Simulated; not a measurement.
# RbCaH3 (Pm-3m): displacement scan with seeded SCF runs

A script is to give a displacement scan with seeded SCF runs; the system is RbCaH3 (Pm-3m).

Computed with an electronic-structure code through its Python package. Level of theory: DFT PBEsol, plane waves, PAW.

**1. The structure**

Symmetry: Pm-3m, No. 221, cubic system. The conventional cell has a = 4.547 Å, b = 4.547 Å, c = 4.547 Å, α = 90.00°, β = 90.00°, γ = 90.00°. Around Rb (site symmetry m-3m) lie 12 H at 3.22 Å. Around Ca (site symmetry m-3m) lie 6 H at 2.27 Å. H (site symmetry 4/mmm) is surrounded by 2 Ca at 2.27 Å and 4 Rb at 3.22 Å.

The script holds or builds the structure itself.

**2. The code**

Contents of run_walk.py:

```python
"""Move one atom of RbCaH3 step by step, each SCF seeded by the last."""

import dft
import numpy as np
from tabulate import tabulate

FUNCTIONAL = "pbesol"
KSPACING = 0.45

vectors = np.array([
    [4.547, 0.0, 0.0],
    [0.0, 4.547, 0.0],
    [0.0, 0.0, 4.547],
])
cell = (
    dft.Lattice.of(vectors)
    .atom("Rb", (0.0, 0.0, 0.0))
    .atom("Ca", (0.5, 0.5, 0.5))
    .atom("H", (0.0, 0.5, 0.5))
    .atom("H", (0.5, 0.0, 0.5))
    .atom("H", (0.5, 0.5, 0.0))
)

start = np.array(cell.resolved().sites[0].position)
previous, rows = None, []
for step in range(5):
    target = start + step * 0.01 * np.eye(3)[1]
    calc = (
        cell.move(0, to=target).calculation()
        .functional(FUNCTIONAL)
        .occupations(dft.OccupationsMethod.FIXED)
        .kpoints(spacing=KSPACING)
        .forces()
    )
    session = calc.session()
    if previous is not None:
        session.seed_next_step(previous)
    previous = session.plan(retain="wavefunctions").execute()
    r = previous.report
    shift = float(np.linalg.norm((target - start) @ np.array(r["lattice"]["cell_ang"])))
    rows.append((step, shift, r["lagrangian_ev"], float(np.linalg.norm(r["forces_ev_ang"][0])), r["n_iterations"], r["n_symmetry_ops"]))
rows = [(row[0], row[1], 1000 * (row[2] - rows[0][2]), *row[3:]) for row in rows]
print(tabulate(rows, headers=["step", "moved A", "dE meV", "force on it eV/A", "iterations", "symmetry operations"], floatfmt=".4f", tablefmt="github"))
```

**3. The input behind the calls**

The engine receives this input (first run):

```yaml
crystal:
  lattice:
    - [4.547, 0.0, 0.0]
    - [0.0, 4.547, 0.0]
    - [0.0, 0.0, 4.547]
  atoms:
    - { symbol: Rb, position: [0.0, 0.0, 0.0] }
    - { symbol: Ca, position: [0.5, 0.5, 0.5] }
    - { symbol: H, position: [0.0, 0.5, 0.5] }
    - { symbol: H, position: [0.5, 0.0, 0.5] }
    - { symbol: H, position: [0.5, 0.5, 0.0] }
kpoints:
  mp_grid:
    kspacing: 0.45
hamiltonian:
  xc: pbesol
scf:
  occupations:
    method: fixed
output:
  forces: true
```

**4. Launch**

Run with:

```
$ python run_walk.py
```

Output:

```text
DeckWarning: basis.ecutwfc = 420 eV, auto-derived from the records' recommended cutoffs: set by Rb (normal level)
|   step |   moved A |   dE meV |   force on it eV/A |   iterations |   symmetry operations |
|--------|-----------|----------|--------------------|--------------|-----------------------|
|      0 |    0.0000 |   0.0000 |             0.0000 |            6 |                    48 |
|      1 |    0.0455 |   0.9670 |             0.0426 |            5 |                     8 |
|      2 |    0.0909 |   3.8744 |             0.0854 |            5 |                     8 |
|      3 |    0.1364 |   8.7403 |             0.1288 |            5 |                     8 |
|      4 |    0.1819 |  15.5950 |             0.1729 |            5 |                     8 |
```

(Warnings from the package without file and line.)

Wall time 4 s (1 thread of AMD EPYC 9R45 (Zen 5), shared host); peak memory 0.43 GiB.

**5. Inputs of later runs**

The engine's inputs for some of the other runs:

Run 2, against run 1:

```diff
@@ -7 +7 @@
-    - { symbol: Rb, position: [0.0, 0.0, 0.0] }
+    - { symbol: Rb, position: [0.0, 0.01, 0.0] }
```

Run 3, against run 1:

```diff
@@ -7 +7 @@
-    - { symbol: Rb, position: [0.0, 0.0, 0.0] }
+    - { symbol: Rb, position: [0.0, 0.02, 0.0] }
```

Run 4, against run 1:

```diff
@@ -7 +7 @@
-    - { symbol: Rb, position: [0.0, 0.0, 0.0] }
+    - { symbol: Rb, position: [0.0, 0.03, 0.0] }
```

Lines on the test bed's own set-up are left out of the output.

**6. The runs side by side**

One row for each of the 5 runs:

| run | shift of atom 1 from run 1 (Å) | energy from run 1 (meV/atom) | gap on the mesh (eV) | SCF cycles | CPU time (s) |
| --- | --- | --- | --- | --- | --- |
| 1 | 0.000 | 0.00 | 3.09 | 6 | 0.4 |
| 2 | 0.045 | 0.19 | 3.09 | 5 | 0.73 |
| 3 | 0.091 | 0.77 | 3.09 | 5 | 0.74 |
| 4 | 0.136 | 1.75 | 3.09 | 5 | 0.73 |
| 5 | 0.182 | 3.12 | 3.09 | 5 | 0.73 |

**7. What came out**

```
                                    quantity          value
                               runs compared              5
                             range of energy  3.12 meV/atom
lowest point, shift of atom 1 from run 1 (Å)          0.000
```

In words: The lowest point is at the first value of the scan; the highest lies 3.1 meV/atom above it. The first step keeps the crystal's symmetry; the moved atom lowers it.
